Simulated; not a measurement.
# TlIO3: scans of the energy surface, part 2 of 3

The task, for TlIO3: break the symmetry and see whether a relaxation comes back.

DFT PBE+D3(BJ), scalar-relativistic, plane waves, PAW.

## 6. Relaxation of the disturbed structure

input.yaml

```yaml
crystal:
  lattice:
    - [3.2700320545, 1.8879538869, 2.7537125775]
    - [-3.2700320545, 1.8879538869, 2.7537125775]
    - [0.0, -3.7759077739, 2.7537125775]
  atoms:
    - { symbol: Tl, position: [0.0040782762, -0.0004592157, 0.0001694232] }
    - { symbol: I, position: [0.5078173554, 0.5032798635, 0.5039085024] }
    - { symbol: O, position: [0.8972658867, 0.4672942405, 0.4668751479] }
    - { symbol: O, position: [0.4642692459, 0.9002908813, 0.4668751479] }
    - { symbol: O, position: [0.4642692459, 0.4672942405, 0.8998717887] }
basis:
  ecutwfc: 420
kpoints:
  mp_grid: { grid: [6, 6, 6] }
hamiltonian:
  xc: pbe
  dispersion: d3bj
scf:
  occupations: { method: gaussian, width: 0.05 }
output:
  forces: true
  stress: true
  eigenvalues: true
relax:
  adjacent_minimum: "off"
  f_tol: 0.01
  max_steps: 80
  cell: { stress_tol: 0.1 }
```

On the command line:

```bash
> dft run input.yaml --threads 1 --pin off --max-ram 2560MiB --backend cpu --events-out ev --progress --plain --runs-dir out
```

The log of the run:

```text
Warning: RAYON_NUM_THREADS=1 ignored (pool sized by the plan → 1); use --threads N
[... 10 set-up lines as earlier in the session ...]
Crystal: 5 atoms, lattice volume = 102.003 Å³
Basis set: ecut = 420 eV, 1983 PW (Γ), exchange–correlation on 64×64×64 points (8 copies of the dense FFT grid, shifted against one another)
Bands: 29, of which v1, the nominal top of the filled ones, is band 24 counted from 1 (23 counted from 0)
Symmetry: 1 space group operations
Space group: P1 (ITA 1), of the structure as read, at distance tolerance 4.7e-5 Å
k-points: 112 of 216 (time reversal used)
[... 10 set-up lines as earlier in the session ...]
SCF iter   1: F=—  HF=-20655.591425 eV  |F-HF|=—  |Δ(HF+E_count)|=         —  Δρ=3.26e-3  dr2=1.28e-2  ethr=1.77e-3  ⟨swp⟩=7.8  Hψ=17056  notcnv=0
preconditioner: auto → Resta (q_TF=auto, 2.406 Å⁻¹)  ε∞=4.5  [insulator: Δε(μ)=2.825 eV  Ē_g=12.047 eV  σ=0.050 eV  W_gap=1.00  n_scr=26 (ndim 8)  ℏωp=22.7 eV  f_vac=0.060  D(μ)=0.00/eV (n_scr^D=0)  ε∞_Penn≈4.5]
SCF iter   2: F=—  HF=-20655.590673 eV  |F-HF|=—  |Δ(HF+E_count)|=   7.51e-4  Δρ=1.46e-3  dr2=1.94e-3  ethr=2.66e-5  ⟨swp⟩=2.0  Hψ=7169  notcnv=0  defer=24
SCF iter   3: F=—  HF=-20655.590877 eV  |F-HF|=—  |Δ(HF+E_count)|=   2.04e-4  Δρ=6.67e-4  dr2=5.39e-4  ethr=4.05e-6  ⟨swp⟩=2.6  Hψ=5563  notcnv=0  defer=24
SCF iter   4: F=—  HF=-20655.590986 eV  |F-HF|=—  |Δ(HF+E_count)|=   1.08e-4  Δρ=2.93e-4  dr2=8.34e-5  ethr=1.12e-6  ⟨swp⟩=2.0  Hψ=4880  notcnv=0  defer=24
SCF iter   5: F=—  HF=-20655.590955 eV  |F-HF|=—  |Δ(HF+E_count)|=   3.09e-5  Δρ=1.81e-4  dr2=3.36e-5  ethr=1.74e-7  ⟨swp⟩=2.0  Hψ=5068  notcnv=0  defer=24
SCF iter   6: F=—  HF=-20655.590954 eV  |F-HF|=—  |Δ(HF+E_count)|=   1.37e-6  Δρ=4.87e-5  dr2=2.68e-6  ethr=7.00e-8  ⟨swp⟩=2.0  Hψ=4246  notcnv=0  defer=24
SCF iter   7: F=—  HF=-20655.590954 eV  |F-HF|=—  |Δ(HF+E_count)|=   9.26e-7  Δρ=1.73e-5  dr2=2.92e-7  ethr=5.58e-9  ⟨swp⟩=2.0  Hψ=5258  notcnv=0  defer=24
SCF iter   8: F=-20655.590955 eV  HF=-20655.590955 eV  |F-HF|=1.32e-8  |Δ(HF+E_count)|=   2.96e-7  Δρ=4.89e-6  dr2=2.67e-8  ethr=2.08e-10  ⟨swp⟩=10.0  Hψ=14332  notcnv=0
WARN: dispersion: an atom stands within reach of a switch of its C6 between two reference coordination numbers of its element: through that C6 alone, e_disp changes by 0.025 eV or more while the distances to its neighbours run over a stretch of 0.05 Å that contains this geometry (sites counted from 0 in the run's list of atoms or, in a supercell that it derives, in that cell's: here a list of 5) — site 0 (Tl): coordination number 1.292 (about 1.09 to 1.50 with every neighbour 0.05 Å farther or nearer), switch near 1.428 between the references 0.927 (weight 0.75) and 1.930 (weight 0.25), e_disp changing by some 0.07 eV. This is how the published method behaves, and the energy and the forces stay consistent. Where you compare this geometry's total energy with another's, compare their components.e_disp too, and, where the geometries are yours to choose, keep both on one side of the switch, which a site's coordination number tells: a relaxation that ends in reach of it can search the other side under relax.adjacent_minimum: search, except where no move that the cell, the constraints and the symmetry allow carries the atom there
SCF 1 converged in 8 iterations: F = -20655.590955 eV  dr2 = 2.67e-8
relax step   1: F+E_penalty+E_count = -20655.59095476 eV  Δ(F+E_penalty+E_count) = +0.000e0 eV  max|allowed force component| = 7.650e-1 eV/Å  Δτ_max = 0.0000 Å  P = -1.228 GPa  Ω = 102.003 Å³  (8 SCF iters, dr2 threshold 1.00e-7 eV, accepted)
Crystal: 5 atoms, lattice volume = 100.772 Å³
Basis set: ecut = 420 eV, 1971 PW (Γ), exchange–correlation on 64×64×64 points (8 copies of the dense FFT grid, shifted against one another)
Initial density: handed on by an earlier stage of this run
Initial wavefunctions: those handed on with the density
iter 1 solved again at ethr=5.28e-5 eV; its pass at ethr=3.10e-3 eV (dr2=2.54e-2 eV) is discarded
SCF iter   1: F=—  HF=-20655.606866 eV  |F-HF|=—  |Δ(HF+E_count)|=         —  Δρ=6.66e-3  dr2=2.47e-2  ethr=5.28e-5  ⟨swp⟩=1.8  Hψ=18391  notcnv=0
preconditioner: auto → Resta (q_TF=auto, 2.411 Å⁻¹)  ε∞=4.5  [insulator: Δε(μ)=2.946 eV  Ē_g=12.160 eV  σ=0.050 eV  W_gap=1.00  n_scr=26 (ndim 8)  ℏωp=22.8 eV  f_vac=0.054  D(μ)=0.00/eV (n_scr^D=0)  ε∞_Penn≈4.5]
SCF iter   2: F=—  HF=-20655.601763 eV  |F-HF|=—  |Δ(HF+E_count)|=   5.10e-3  Δρ=3.58e-3  dr2=7.48e-3  ethr=5.14e-5  ⟨swp⟩=2.2  Hψ=3701  notcnv=0  defer=1
SCF iter   3: F=—  HF=-20655.600486 eV  |F-HF|=—  |Δ(HF+E_count)|=   1.28e-3  Δρ=1.55e-3  dr2=2.44e-3  ethr=1.56e-5  ⟨swp⟩=2.3  Hψ=5840  notcnv=0  defer=1
SCF iter   4: F=—  HF=-20655.600080 eV  |F-HF|=—  |Δ(HF+E_count)|=   4.06e-4  Δρ=4.58e-4  dr2=1.89e-4  ethr=5.08e-6  ⟨swp⟩=2.0  Hψ=4294  notcnv=0  defer=1
SCF iter   5: F=—  HF=-20655.600060 eV  |F-HF|=—  |Δ(HF+E_count)|=   2.02e-5  Δρ=1.20e-4  dr2=1.81e-5  ethr=3.94e-7  ⟨swp⟩=2.2  Hψ=4593  notcnv=0  defer=1
SCF iter   6: F=—  HF=-20655.600066 eV  |F-HF|=—  |Δ(HF+E_count)|=   6.30e-6  Δρ=8.69e-5  dr2=6.50e-6  ethr=3.76e-8  ⟨swp⟩=2.0  Hψ=5389  notcnv=0  defer=1
SCF iter   7: F=-20655.600066 eV  HF=-20655.600066 eV  |F-HF|=1.75e-7  |Δ(HF+E_count)|=   4.06e-9  Δρ=1.90e-5  dr2=3.81e-7  ethr=1.04e-9  ⟨swp⟩=6.2  Hψ=16472  notcnv=0
WARN: dispersion: an atom stands within reach of a switch of its C6 between two reference coordination numbers of its element: through that C6 alone, e_disp changes by 0.025 eV or more while the distances to its neighbours run over a stretch of 0.05 Å that contains this geometry (sites counted from 0 in the run's list of atoms or, in a supercell that it derives, in that cell's: here a list of 5) — site 0 (Tl): coordination number 1.375 (about 1.15 to 1.59 with every neighbour 0.05 Å farther or nearer), switch near 1.428 between the references 0.927 (weight 0.61) and 1.930 (weight 0.39), e_disp changing by some 0.07 eV. This is how the published method behaves, and the energy and the forces stay consistent. Where you compare this geometry's total energy with another's, compare their components.e_disp too, and, where the geometries are yours to choose, keep both on one side of the switch, which a site's coordination number tells: a relaxation that ends in reach of it can search the other side under relax.adjacent_minimum: search, except where no move that the cell, the constraints and the symmetry allow carries the atom there
SCF 2 converged in 7 iterations: F = -20655.600066 eV  dr2 = 3.81e-7
relax step   2: F+E_penalty+E_count = -20655.60006629 eV  Δ(F+E_penalty+E_count) = -9.112e-3 eV  max|allowed force component| = 2.471e-1 eV/Å  Δτ_max = 0.0473 Å  P = +0.757 GPa  Ω = 100.772 Å³  energy of the carried Pulay correction = +2.847e-3 eV  (7 SCF iters, dr2 threshold 5.00e-7 eV, accepted)
Crystal: 5 atoms, lattice volume = 102.233 Å³
iter 1 solved again at ethr=2.39e-5 eV; its pass at ethr=3.10e-3 eV (dr2=1.15e-2 eV) is discarded
SCF iter   1: F=—  HF=-20655.613713 eV  |F-HF|=—  |Δ(HF+E_count)|=         —  Δρ=4.69e-3  dr2=1.16e-2  ethr=2.39e-5  ⟨swp⟩=1.9  Hψ=18776  notcnv=0
preconditioner: auto → Resta (q_TF=auto, 2.405 Å⁻¹)  ε∞=4.5  [insulator: Δε(μ)=3.022 eV  Ē_g=12.132 eV  σ=0.050 eV  W_gap=1.00  n_scr=26 (ndim 8)  ℏωp=22.6 eV  f_vac=0.061  D(μ)=0.00/eV (n_scr^D=0)  ε∞_Penn≈4.5]
SCF iter   2: F=—  HF=-20655.611332 eV  |F-HF|=—  |Δ(HF+E_count)|=   2.38e-3  Δρ=2.32e-3  dr2=2.73e-3  ethr=2.39e-5  ⟨swp⟩=2.4  Hψ=5005  notcnv=0
SCF iter   3: F=—  HF=-20655.611025 eV  |F-HF|=—  |Δ(HF+E_count)|=   3.07e-4  Δρ=1.11e-3  dr2=1.12e-3  ethr=5.68e-6  ⟨swp⟩=2.0  Hψ=5041  notcnv=0
SCF iter   4: F=—  HF=-20655.610828 eV  |F-HF|=—  |Δ(HF+E_count)|=   1.98e-4  Δρ=3.05e-4  dr2=8.99e-5  ethr=2.33e-6  ⟨swp⟩=2.0  Hψ=4382  notcnv=0
SCF iter   5: F=—  HF=-20655.610818 eV  |F-HF|=—  |Δ(HF+E_count)|=   9.34e-6  Δρ=1.59e-4  dr2=2.32e-5  ethr=1.87e-7  ⟨swp⟩=2.0  Hψ=5379  notcnv=0
SCF iter   6: F=—  HF=-20655.610816 eV  |F-HF|=—  |Δ(HF+E_count)|=   2.09e-6  Δρ=5.03e-5  dr2=1.69e-6  ethr=4.84e-8  ⟨swp⟩=2.0  Hψ=4891  notcnv=0
SCF iter   7: F=-20655.610817 eV  HF=-20655.610817 eV  |F-HF|=4.91e-8  |Δ(HF+E_count)|=   1.18e-6  Δρ=8.11e-6  dr2=5.62e-8  ethr=1.04e-9  ⟨swp⟩=7.4  Hψ=14343  notcnv=0
WARN: dispersion: an atom stands within reach of a switch of its C6 between two reference coordination numbers of its element: through that C6 alone, e_disp changes by 0.025 eV or more while the distances to its neighbours run over a stretch of 0.05 Å that contains this geometry (sites counted from 0 in the run's list of atoms or, in a supercell that it derives, in that cell's: here a list of 5) — site 0 (Tl): coordination number 1.287 (about 1.08 to 1.49 with every neighbour 0.05 Å farther or nearer), switch near 1.428 between the references 0.927 (weight 0.76) and 1.930 (weight 0.24), e_disp changing by some 0.07 eV. This is how the published method behaves, and the energy and the forces stay consistent. Where you compare this geometry's total energy with another's, compare their components.e_disp too, and, where the geometries are yours to choose, keep both on one side of the switch, which a site's coordination number tells: a relaxation that ends in reach of it can search the other side under relax.adjacent_minimum: search, except where no move that the cell, the constraints and the symmetry allow carries the atom there
SCF 3 converged in 7 iterations: F = -20655.610817 eV  dr2 = 5.62e-8
relax step   3: F+E_penalty+E_count = -20655.61081731 eV  Δ(F+E_penalty+E_count) = -1.075e-2 eV  max|allowed force component| = 1.299e-1 eV/Å  Δτ_max = 0.0256 Å  P = -0.401 GPa  Ω = 102.233 Å³  energy of the carried Pulay correction = -5.281e-4 eV  (7 SCF iters, dr2 threshold 5.00e-7 eV, accepted)
[... 13 lines left out ...]
relax step   4: F+E_penalty+E_count = -20655.61301117 eV  Δ(F+E_penalty+E_count) = -2.194e-3 eV  max|allowed force component| = 2.409e-2 eV/Å  Δτ_max = 0.0273 Å  P = +0.090 GPa  Ω = 101.942 Å³  energy of the carried Pulay correction = +1.395e-4 eV  (7 SCF iters, dr2 threshold 5.00e-7 eV, accepted)
[... 11 lines left out ...]
relax step   5: F+E_penalty+E_count = -20655.61293637 eV  Δ(F+E_penalty+E_count) = +7.480e-5 eV  max|allowed force component| = 4.030e-3 eV/Å  Δτ_max = 0.0093 Å  P = -0.005 GPa  Ω = 102.097 Å³  energy of the carried Pulay correction = -2.154e-4 eV  (6 SCF iters, dr2 threshold 1.15e-7 eV, accepted)
Initial wavefunctions: pseudopotential atomic-orbital guess (no wavefunctions were taken with the density)
iter 1 solved again at ethr=5.40e-7 eV; its pass at ethr=3.10e-3 eV (dr2=2.59e-4 eV) is discarded
SCF iter   1: F=—  HF=-20655.613195 eV  |F-HF|=—  |Δ(HF+E_count)|=         —  Δρ=4.42e-5  dr2=1.76e-7  ethr=5.40e-7  ⟨swp⟩=3.1  Hψ=26005  notcnv=0
eigensolver tolerance schedule: the retry pair's looser diagonalisation over-reported the residual by 1473.99 of it (diagonalisation noise at 0.35 of the residual, at the tolerance the schedule requests for it); recorded, not acted on — ethr = c·dr2/N_el stays at c = 1.0e-1
preconditioner: auto → Resta (q_TF=auto, 2.406 Å⁻¹)  ε∞=4.5  [insulator: Δε(μ)=3.043 eV  Ē_g=12.148 eV  σ=0.050 eV  W_gap=1.00  n_scr=26 (ndim 8)  ℏωp=22.7 eV  f_vac=0.061  D(μ)=0.00/eV (n_scr^D=0)  ε∞_Penn≈4.5]
SCF iter   2: F=—  HF=-20655.613229 eV  |F-HF|=—  |Δ(HF+E_count)|=   3.47e-5  Δρ=2.27e-5  dr2=6.94e-8  ethr=3.66e-10  ⟨swp⟩=2.0  Hψ=5935  notcnv=0
SCF iter   3: F=—  HF=-20655.613242 eV  |F-HF|=—  |Δ(HF+E_count)|=   1.24e-5  Δρ=6.14e-6  dr2=3.75e-8  ethr=1.45e-10  ⟨swp⟩=2.0  Hψ=5162  notcnv=0
SCF iter   4: F=—  HF=-20655.613242 eV  |F-HF|=—  |Δ(HF+E_count)|=   1.20e-7  Δρ=2.92e-6  dr2=3.80e-9  ethr=7.81e-11  ⟨swp⟩=2.0  Hψ=4923  notcnv=0
SCF iter   5: F=—  HF=-20655.613242 eV  |F-HF|=—  |Δ(HF+E_count)|=   1.18e-7  Δρ=1.58e-6  dr2=1.48e-9  ethr=7.92e-12  ⟨swp⟩=2.0  Hψ=5025  notcnv=0
SCF iter   6: F=-20655.613242 eV  HF=-20655.613242 eV  |F-HF|=1.62e-9  |Δ(HF+E_count)|=   2.78e-8  Δρ=4.60e-7  dr2=1.34e-10  ethr=1.00e-12  ⟨swp⟩=4.8  Hψ=15693  notcnv=0
WARN: dispersion: an atom stands within reach of a switch of its C6 between two reference coordination numbers of its element: through that C6 alone, e_disp changes by 0.025 eV or more while the distances to its neighbours run over a stretch of 0.05 Å that contains this geometry (sites counted from 0 in the run's list of atoms or, in a supercell that it derives, in that cell's: here a list of 5) — site 0 (Tl): coordination number 1.300 (about 1.09 to 1.51 with every neighbour 0.05 Å farther or nearer), switch near 1.428 between the references 0.927 (weight 0.74) and 1.930 (weight 0.26), e_disp changing by some 0.07 eV. This is how the published method behaves, and the energy and the forces stay consistent. Where you compare this geometry's total energy with another's, compare their components.e_disp too, and, where the geometries are yours to choose, keep both on one side of the switch, which a site's coordination number tells: a relaxation that ends in reach of it can search the other side under relax.adjacent_minimum: search, except where no move that the cell, the constraints and the symmetry allow carries the atom there
SCF 6 converged in 6 iterations: F = -20655.613242 eV  dr2 = 1.34e-10
relax step   6: F+E_penalty+E_count = -20655.61324188 eV  Δ(F+E_penalty+E_count) = -3.055e-4 eV  max|allowed force component| = 4.065e-3 eV/Å  Δτ_max = 0.0000 Å  P = -0.000 GPa  Ω = 102.097 Å³  stress off target by 4.60e-2 GPa  SCF on the basis re-selected at this cell (its energy is not comparable with the rows above)  (6 SCF iters)
basis re-selected at this cell: Δ(F+E_penalty+E_count) = -3.055e-4 eV, ΔP = +0.005 GPa vs the last step (what re-selecting the basis moved, of the pressure what is left beyond the Pulay correction that the steps carried, after the strain that the cell walked since its last selection, with what the two solves' SCF thresholds leave and, on support functions, any second-order correction that the steps lacked; it is no measure of the basis error at this ecutwfc). This SCF's stress stands 4.60e-2 GPa from its target on what of the cell is left free (relax.cell.stress_tol is 1.00e-1 GPa) and its largest allowed force component is 4.06e-3 eV/Å (relax.f_tol is 1.00e-2 eV/Å): within both
SCF converged after 6 iterations
Free energy (F): -20655.613242 eV
Harris-Foulkes:  -20655.613242 eV  (|F-HF|=1.62e-9)
Internal energy: -20655.613242 eV  (E = F + TS)
E sigma→0 (E₀):  -20655.613242 eV
Fermi energy:    6.233182 eV
--- Per-component energies (eV) ---
  E_band       = -502.450967
  E_kinetic    = 1042.510717
  E_local      = -4428.657760  (includes V_loc(G=0)·N_el)
  E_nonlocal   = 370.738228
  E_hartree    = 1926.392134
  E_xc         = -579.182458
  E_vxc        = -551.238207  (∫ρ·V_xc dr)
  E_paw        = -15449.858826  (= ΣΔE_a)
  E_vpaw       = -788.595220  (= ΣTr[D̂ρ^β])
  E_aug_tail   = 0.007229  (compensation charges beyond the density's cutoff)
  E_ewald      = -3536.478607
  E_disp       = -1.083898  (pairwise vdW)
  E_smearing   = -0.000000  (= −TS)
  E_closure    = -0.000000  (closes the sum)
  Σ components = -20655.613242   (vs F -20655.613242, Δ=0.00e0)
--- Forces (eV/Å), atoms counted from 1 ---
  atom   1  Tl    -0.00029124    -0.00040900     0.00311981
  atom   2  I      0.00136279     0.00114085    -0.00360258
  atom   3  O     -0.00113047    -0.00061501     0.00129737
  atom   4  O     -0.00223847     0.00394924    -0.00090803
  atom   5  O      0.00230196    -0.00406435     0.00009548
  max |Σ_I F_I| component: 4.58e-6 eV/Å
--- Stress (GPa, compression-positive) ---
        0.007072      -0.019154       0.022482
       -0.019154       0.022479       0.010195
        0.022482       0.010195      -0.031018
  P = ⅓ Tr σ = -0.0005 GPa (-0.005 kbar)
--- Band table (eV; the first three rows and the last of 112) ---
  k-point 0: bands = ["-41.9458", "-41.9457", "-41.8395", "-41.8393", "-41.7931", "-14.8011", "-11.9908", "-11.9895", "-4.7251", "-4.3824", "-4.3821", "-4.3591", "-4.3521", "-4.3521", "-0.7081", "-0.7003", "-0.6977", "1.7967", "3.4180", "3.4202", "3.6473", "3.6495", "3.7669", "4.0109", "10.9553", "11.1416", "11.1573", "11.4759", "11.5060"]
  k-point 1: bands = ["-41.9458", "-41.9457", "-41.8395", "-41.8393", "-41.7931", "-14.7719", "-12.0337", "-11.9887", "-4.8953", "-4.3842", "-4.3700", "-4.3618", "-4.3543", "-4.3528", "-0.8098", "-0.6767", "-0.1896", "1.6891", "3.3164", "3.4341", "3.6927", "3.7088", "3.9068", "4.0200", "10.3469", "10.7211", "11.0647", "11.0985", "11.4413"]
  k-point 2: bands = ["-41.9458", "-41.9456", "-41.8395", "-41.8392", "-41.7931", "-14.7103", "-12.1238", "-11.9865", "-5.1712", "-4.3865", "-4.3738", "-4.3603", "-4.3543", "-4.3472", "-0.7391", "-0.6264", "0.4277", "1.6286", "3.1528", "3.4062", "3.7538", "3.8151", "4.0248", "4.3023", "9.2468", "9.6516", "10.8903", "11.0000", "11.3398"]
  k-point 111: bands = ["-41.9456", "-41.9455", "-41.8394", "-41.8391", "-41.7932", "-14.4472", "-12.2059", "-12.2045", "-6.4466", "-4.3533", "-4.3533", "-4.3446", "-4.3338", "-4.3336", "0.8070", "0.9172", "0.9178", "2.1704", "2.4623", "2.4651", "4.0477", "4.0504", "4.4039", "4.7114", "7.7549", "7.7593", "8.4718", "10.6289", "10.6359"]
--- Relaxed structure (5 steps of the walk, 5 accepted, 1 SCFs on fresh bases) ---
  F+E_penalty+E_count = -20655.61324188 eV   max|allowed force component| = 4.065e-3 eV/Å   (the final SCF, on the basis selected at the relaxed cell)
  cell:  # Å, volume = 102.0968 Å³
    - [3.26533301138892, 1.8857900103005785, 2.756023743937213]
    - [-3.270113994860224, 1.8855885156905912, 2.7618393043069336]
    - [-0.0025649911866268364, -3.774970980918717, 2.761394522297999]
  atoms:
    - { symbol: Tl, position: [0.003296170674207494, 0.003774226570146728, 0.0036513076686068044] }
    - { symbol: I, position: [0.5071267393599936, 0.5074384508099989, 0.5074029599882702] }
    - { symbol: O, position: [0.897897687833513, 0.46417479204835876, 0.46426470379566076] }
    - { symbol: O, position: [0.4647136985943374, 0.8977880496991316, 0.4646512595803106] }
    - { symbol: O, position: [0.46466571363794906, 0.4645244909723637, 0.8977297790671518] }
```

It took 1.7 min on 1 thread of Intel Xeon 6975P-C (Granite Rapids), shared host; peak memory 0.68 GiB.

Relaxation path:

```
step  energy from step 1 (eV/cell)  largest force component (eV/Å)  pressure (GPa)  volume (Å³)
   1                        0.0000                          0.7650           -1.23       102.00
   2                       -0.0091                          0.2471            0.76       100.77
   3                       -0.0199                          0.1299           -0.40       102.23
   4                       -0.0221                          0.0241            0.09       101.94
   5                       -0.0220                          0.0040           -0.01       102.10
   6                       -0.0223                          0.0041            0.00       102.10
```

Step 1 is the start. Step 6 repeats the geometry before it on a plane-wave basis chosen anew for that cell, so its energy need not be comparable with the rows above.

Lengths and angles in the start's conventional setting:

|  | before | after | change |
| --- | --- | --- | --- |
| a (Å) | 6.678 | 6.692 | +0.2 % |
| b (Å) | 6.540 | 6.536 | -0.1 % |
| c (Å) | 4.673 | 4.671 | -0.1 % |
| α (°) | 90.00 | 89.99 | 0.0 % |
| β (°) | 91.67 | 91.78 | +0.1 % |
| volume (Å³/atom) | 20.40 | 20.42 | +0.1 % |
| shortest distance (Å) | 1.829 | 1.839 | +0.5 % |
| space group (0.01 Å) | Cm | R3m | changed |

## 7. The disturbance

All atoms moved at random, sigma 0.25 Å a component. Displacements in the unstrained cell, with the mean shift removed:

```tsv
atom	ux (Å)	uy (Å)	uz (Å)
Tl1	-0.109	-0.148	-0.038
I2	-0.038	0.445	0.065
O3	0.582	-0.037	0.319
O4	-0.336	0.147	0.060
O5	-0.099	-0.407	-0.407
```

## 8. The disturbed cell, one point

input.yaml

```yaml
crystal:
  lattice:
    - [3.2700320545, 1.8879538869, 2.7537125775]
    - [-3.2700320545, 1.8879538869, 2.7537125775]
    - [0.0, -3.7759077739, 2.7537125775]
  atoms:
    - { symbol: Tl, position: [-0.0309202991, 0.0025210057, 0.0249914135] }
    - { symbol: I, position: [0.5484990231, 0.5601324121, 0.4365898647] }
    - { symbol: O, position: [1.0220478542, 0.4110646441, 0.5098558665] }
    - { symbol: O, position: [0.4336122628, 0.969389558, 0.4460584683] }
    - { symbol: O, position: [0.364461169, 0.3945923902, 0.920204397] }
basis:
  ecutwfc: 420
kpoints:
  mp_grid: { grid: [6, 6, 6] }
hamiltonian:
  xc: pbe
  dispersion: d3bj
scf:
  occupations: { method: gaussian, width: 0.05 }
output:
  forces: true
  stress: true
  eigenvalues: true
```

On the command line:

```bash
> dft run input.yaml --threads 1 --pin off --max-ram 2560MiB --backend cpu --events-out ev --progress --plain --runs-dir out
```

The log of the run, cut to the lines that bear on the results:

```text
Warning: RAYON_NUM_THREADS=1 ignored (pool sized by the plan → 1); use --threads N
[...]
[... 5 set-up lines as earlier in the session ...]
[...]
Crystal: 5 atoms, lattice volume = 102.003 Å³
Basis set: ecut = 420 eV, 1983 PW (Γ), exchange–correlation on 64×64×64 points (8 copies of the dense FFT grid, shifted against one another)
[...]
WARN: dispersion: an atom stands within reach of a switch of its C6 between two reference coordination numbers of its element: through that C6 alone, e_disp changes by 0.025 eV or more while the distances to its neighbours run over a stretch of 0.05 Å that contains this geometry (sites [...]
Entropy (-TS):   -0.000054 eV (-0.011 meV/atom)
Fermi energy:    5.401126 eV
[...]
--- Forces (eV/Å), atoms counted from 1 ---
  atom   1  Tl     0.06670391     0.77727449     0.31250855
  atom   2  I     -0.64767449    -1.59792588     0.12264443
  atom   3  O     -1.98037199     0.28641359    -0.79834747
  atom   4  O      2.38851046    -0.51536200    -0.88026450
  atom   5  O      0.17287402     1.04964219     1.24344128
[...]
--- Stress (GPa, compression-positive) ---
      -14.241179      -0.240720      -1.162649
       -0.240721      -9.714219      -0.731993
       -1.162650      -0.731994      -8.860620
  P = ⅓ Tr σ = -10.9387 GPa (-109.387 kbar)
--- Band table (eV; the first three rows and the last of 112) ---
[...]
```

Wall time 17 s (1 thread of Intel Xeon 6975P-C (Granite Rapids), shared host); peak memory 0.65 GiB.

(Continued in part 3 of 3.)
